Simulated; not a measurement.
# HfB2: response to strain

Aim: deform HfB2 (equal xx and yy strain of -3 %) and compute stress, forces and field gradients with LAPW, PAW and all-electron datasets made for the crystal.

Method: DFT PBE, scalar-relativistic.

**1. The structure to begin with**

It takes space group P6/mmm (No. 191, hexagonal). The conventional cell has a = 3.140 Å, b = 3.140 Å, c = 3.480 Å, α = 90.00°, β = 90.00°, γ = 120.00°. Hf (site symmetry 6/mmm) has 12 B at 2.51 Å as nearest neighbours. B (site symmetry -6m2) is surrounded by 3 B at 1.81 Å and 6 Hf at 2.51 Å.

As a file:

```xyz
3
Lattice="3.1400 0.0000 0.0000 -1.5700 2.7193 0.0000 0.0000 0.0000 3.4800" Properties=species:S:1:pos:R:3 pbc="T T T"
Hf    0.0000    0.0000    0.0000
B     0.0000    1.8129    1.7400
B     1.5700    0.9064    1.7400
```

Atoms are numbered in the order of the input: Hf1, B2, B3.

**2. The deformed structure**

Space group P6/mmm before, P6/mmm after.

**3. Full-potential LAPW**

The input, input.yaml:

```yaml
crystal:
  lattice:
    - [3.0458000975, 0.0, 0.0]
    - [-1.5229000488, 2.6377402592, 0.0]
    - [0.0, 0.0, 3.48]
  atoms:
    - { symbol: Hf, position: [0.0, 0.0, 0.0] }
    - { symbol: B, position: [0.3333333333, 0.6666666667, 0.5] }
    - { symbol: B, position: [0.6666666667, 0.3333333333, 0.5] }
kpoints:
  mp_grid: { grid: [13, 13, 11] }
  band_path:
    path:
      - [0.0, 0.0, 0.0]
      - [0.5, 0.0, 0.0]
      - [0.3333333333, 0.3333333333, 0.0]
      - [0.0, 0.0, 0.0]
      - [0.0, 0.0, 0.5]
      - [0.5, 0.0, 0.5]
      - [0.3333333333, 0.3333333333, 0.5]
      - [0.0, 0.0, 0.5]
      - [0.5, 0.0, 0.5]
    npoints: 5
scf:
  occupations: { method: fermi_dirac, width: 0.05 }
hamiltonian:
  xc: pbe
  pseudopotentials: { kind: all_electron, lapw: { basis_error: 0.0005 } }
output:
  forces: true
  stress: true
  eigenvalues: true
```

Launch:

```
$ dft run input.yaml --threads 1 --pin off --max-ram 6144MiB --backend cpu --events-out ev --progress --plain --runs-dir out
```

The program printed, shortened:

```text
LAPW: plane waves up to 9.371 Å⁻¹, error target 5.0e-4 eV per atom; small_component_spin mean_spin; B in spheres of 0.879 Å, 5 of its electrons in bands, Dirac shells []; Hf in spheres of 1.356 Å, 42 of its electrons in bands, Dirac shells []
[...]
Pseudopotentials: kind: all_electron
Pseudopotential: Hf, LAPW, valence charge 42, Koelling and Harmon's equation, gaussian nucleus
Pseudopotential: B, LAPW, valence charge 5, Koelling and Harmon's equation, gaussian nucleus
Functional definition: PBE
[...]
Crystal: 3 atoms, lattice volume = 27.958 Å³
Basis set: ecut = 334.5649140953837 eV, 401 PW (Γ), exchange–correlation at level 2
Bands: 32, of which v1, the nominal top of the filled ones, is band 26 counted from 1 (25 counted from 0)
Symmetry: 24 space group operations
Space group: P6/mmm (ITA 191), of the structure as read, at distance tolerance 3.0e-5 Å
k-points: 126 of 1859
[...]
SCF iter   1: F=—  HF=-411607.017307 eV  |F-HF|=—  |Δ(HF+E_count)|=         —  Δρ=8.49e-2  dr2=3.76e0  ethr=7.23e-3  ⟨swp⟩=2.0  Hψ=25083  notcnv=0
[...]
the basis was enlarged: its passes take 339.9 KiB over the memory plan, 1 of 1 planned eigensolver slots
[...]
SCF iter   9: F=-411605.513886 eV  HF=-411605.513886 eV  |F-HF|=1.16e-9  |Δ(HF+E_count)|=   9.84e-9  Δρ=5.63e-6  dr2=9.37e-9  ethr=2.29e-10  ⟨swp⟩=2.0  Hψ=11477  notcnv=0
[...]
NSCF: frozen V_eff on 41 k-points
SCF converged after 9 iterations
Free energy (F): -411605.513886 eV
[...]
E sigma→0 (E₀):  -411605.513152 eV
Entropy (-TS):   -0.001466 eV (-0.489 meV/atom)
Fermi energy:    22.277157 eV
[...]
--- Forces (eV/Å), atoms counted from 1 ---
  atom   1  Hf    -0.00000000     0.00000000     0.00000000
  atom   2  B      0.00000000     0.00000000     0.00000000
  atom   3  B     -0.00000000    -0.00000000    -0.00000000
[...]
--- Stress (GPa, compression-positive) ---
       24.378120       0.000000      -0.000000
        0.000000      24.378120      -0.000000
       -0.000000      -0.000000      10.193423
  P = ⅓ Tr σ = 19.6499 GPa (196.499 kbar)
--- Band table (eV; the first three rows and the last of 126) ---
[...]
```

Wall time 20 s (1 thread of Intel Xeon 6975P-C (Granite Rapids), shared host); peak memory 0.59 GiB.

In short: pressure 19.65 GPa; no gap.

**4. PAW with frozen cores**

The input, input.yaml:

```yaml
crystal:
  lattice:
    - [3.0458000975, 0.0, 0.0]
    - [-1.5229000488, 2.6377402592, 0.0]
    - [0.0, 0.0, 3.48]
  atoms:
    - { symbol: Hf, position: [0.0, 0.0, 0.0] }
    - { symbol: B, position: [0.3333333333, 0.6666666667, 0.5] }
    - { symbol: B, position: [0.6666666667, 0.3333333333, 0.5] }
kpoints:
  mp_grid: { grid: [13, 13, 11] }
scf:
  occupations: { method: fermi_dirac, width: 0.05 }
hamiltonian:
  xc: pbe
  pseudopotentials: { kind: paw }
output:
  forces: true
  stress: true
  eigenvalues: true
  efg: { contact_densities: true }
```

Launch:

```
$ dft run input.yaml --threads 1 --pin off --max-ram 6144MiB --backend cpu --events-out ev --progress --plain --runs-dir out
```

The program printed, shortened:

```text
Hf: output.efg is read without spin–orbit coupling, which moves field gradients at and beside such atoms by some per cent and up to a factor of two; PAW files take it under magnetization.noncollinear and magnetization.spin_orbit
[...]
Pseudopotentials: kind: paw
Pseudopotential: Hf, paw, valence charge 26, recommended cutoff 420 eV (normal)
Pseudopotential: B, paw, valence charge 3, recommended cutoff 420 eV (normal)
Functional definition: PBE
[...]
Crystal: 3 atoms, lattice volume = 27.958 Å³
Basis set: ecut = 420 eV, 539 PW (Γ), exchange–correlation on 48×48×48 points (8 copies of the dense FFT grid, shifted against one another)
Bands: 20, of which v1, the nominal top of the filled ones, is band 16 counted from 1 (15 counted from 0)
Symmetry: 24 space group operations
Space group: P6/mmm (ITA 191), of the structure as read, at distance tolerance 3.0e-5 Å
k-points: 126 of 1859
[...]
       24.305222       0.000000      -0.000000
        0.000000      24.305222      -0.000000
       -0.000000      -0.000000      10.026864
  P = ⅓ Tr σ = 19.5458 GPa (195.458 kbar)
--- PAW observables at the nuclei: V_zz in 10²¹ V/m², potentials from the cell's mean, atoms counted from 1 ---
  atom   1  Hf V_zz =   +11.638523   η = 0.0000   by run symmetry: allowed
            electrostatic potential = -14185.856878 V   contact ρ = 7528564.627928 e/Å³
  atom   2  B  V_zz =    +0.202141   η = 0.0000   by run symmetry: allowed
            electrostatic potential = -337.959465 V   contact ρ = 486.120431 e/Å³
  atom   3  B  V_zz =    +0.202141   η = 0.0000   by run symmetry: allowed
            electrostatic potential = -337.959465 V   contact ρ = 486.120431 e/Å³
--- Band table (eV; the first three rows and the last of 126) ---
  k-point 0: bands = ["-39.8296", "-8.7701", "-8.1363", "-8.1363", "7.6819", "10.2109", "10.2275", "10.2559", "10.2559", "10.2578", "10.2578", "10.3693", "18.4744", "18.8257", "18.9886", "18.9886", "26.1335", "26.1335", "26.4787", "26.4787"]
[...]
```

Run time: 3.3 s. Hardware: 1 thread of Intel Xeon 6975P-C (Granite Rapids), shared host; peak memory 0.44 GiB.

This run gives: pressure 19.55 GPa; no gap; Vzz Hf1 11.64 (η = 0.00), B2 0.20 (η = 0.00) (10²¹ V/m²).

**5. Datasets made for this crystal**

input.yaml, as its differences from that of step 4:

```diff
@@ -15,3 +15,3 @@
   xc: pbe
-  pseudopotentials: { kind: paw }
+  pseudopotentials: { kind: all_electron, datasets: crystal }
 output:
```

Launch:

```
$ dft run input.yaml --threads 1 --pin off --max-ram 6144MiB --backend cpu --events-out ev --progress --plain --runs-dir out
```

The program printed, shortened:

```text
[...]
Hf: output.efg is read without spin–orbit coupling, which moves field gradients at and beside such atoms by some per cent and up to a factor of two; PAW files take it under magnetization.noncollinear and magnetization.spin_orbit
[...]
Pseudopotentials: kind: all_electron
Pseudopotential: Hf, paw, valence charge 26, recommended cutoff 420 eV (normal), Koelling and Harmon's equation, gaussian nucleus
Pseudopotential: B, paw, valence charge 3, recommended cutoff 420 eV (normal), Koelling and Harmon's equation, gaussian nucleus
Functional definition: PBE
[...]
Crystal: 3 atoms, lattice volume = 27.958 Å³
Basis set: ecut = 420 eV, 539 PW (Γ), exchange–correlation on 48×48×48 points (8 copies of the dense FFT grid, shifted against one another)
Bands: 20, of which v1, the nominal top of the filled ones, is band 16 counted from 1 (15 counted from 0)
Symmetry: 24 space group operations
[...]
       24.377506       0.000000      -0.000000
        0.000000      24.377506      -0.000000
       -0.000000      -0.000000      10.193392
  P = ⅓ Tr σ = 19.6495 GPa (196.495 kbar)
--- PAW observables at the nuclei: V_zz in 10²¹ V/m², potentials from the cell's mean, atoms counted from 1 ---
  atom   1  Hf V_zz =   +12.175488   η = 0.0000   by run symmetry: allowed
            electrostatic potential = -14185.869077 V   contact ρ = 7525159.928964 e/Å³
  atom   2  B  V_zz =    +0.231700   η = 0.0000   by run symmetry: allowed
            electrostatic potential = -337.968626 V   contact ρ = 486.142638 e/Å³
  atom   3  B  V_zz =    +0.231700   η = 0.0000   by run symmetry: allowed
            electrostatic potential = -337.968626 V   contact ρ = 486.142638 e/Å³
--- Band table (eV; the first three rows and the last of 126) ---
  k-point 0: bands = ["-39.4155", "-8.3511", "-7.7218", "-7.7218", "8.0986", "10.6316", "10.6431", "10.6746", "10.6746", "10.6779", "10.6779", "10.7847", "18.8896", "19.2422", "19.4005", "19.4005", "26.5518", "26.5518"]
[...]
```

Run time: 18 s. Hardware: 1 thread of Intel Xeon 6975P-C (Granite Rapids), shared host; peak memory 0.71 GiB.

Read from it: pressure 19.65 GPa; no gap; Vzz Hf1 12.18 (η = 0.00), B2 0.23 (η = 0.00) (10²¹ V/m²).

**6. Side by side**

Stress (GPa, compression positive):

```csv
method,xx,yy,zz,yz,xz,xy
LAPW,24.38,24.38,10.19,0.00,0.00,0.00
PAW,24.31,24.31,10.03,0.00,0.00,0.00
crystal datasets,24.38,24.38,10.19,0.00,0.00,0.00
```

| method | pressure (GPa) | Vzz Hf1 (10²¹ V/m²) | Vzz B2 (10²¹ V/m²) | SCF cycles, all passes |
| --- | --- | --- | --- | --- |
| LAPW | 19.65 | – | – | 9 |
| PAW | 19.55 | 11.64 | 0.20 | 6 |
| crystal datasets | 19.65 | 12.18 | 0.23 | 12 |

**7. Results**

| quantity | value |
| --- | --- |
| pressure | LAPW 19.65, PAW 19.55, crystal datasets 19.65 GPa |
| largest shear or deviatoric stress (LAPW) | 9.46 GPa |

**Reading.** The largest part of the stress beyond the pressure is 9.46 GPa in size, in the zz component; the atoms are carried along and not relaxed. No run of the undeformed cell stands beside it, so the pressure holds what the given cell had before the change. PAW: stress within 0.17 GPa of LAPW. Crystal datasets: stress within 0.01 GPa of LAPW. Spin-orbit coupling is left out, though the cell holds Hf; in elements this heavy it can shift bands and gaps by tenths of an eV.
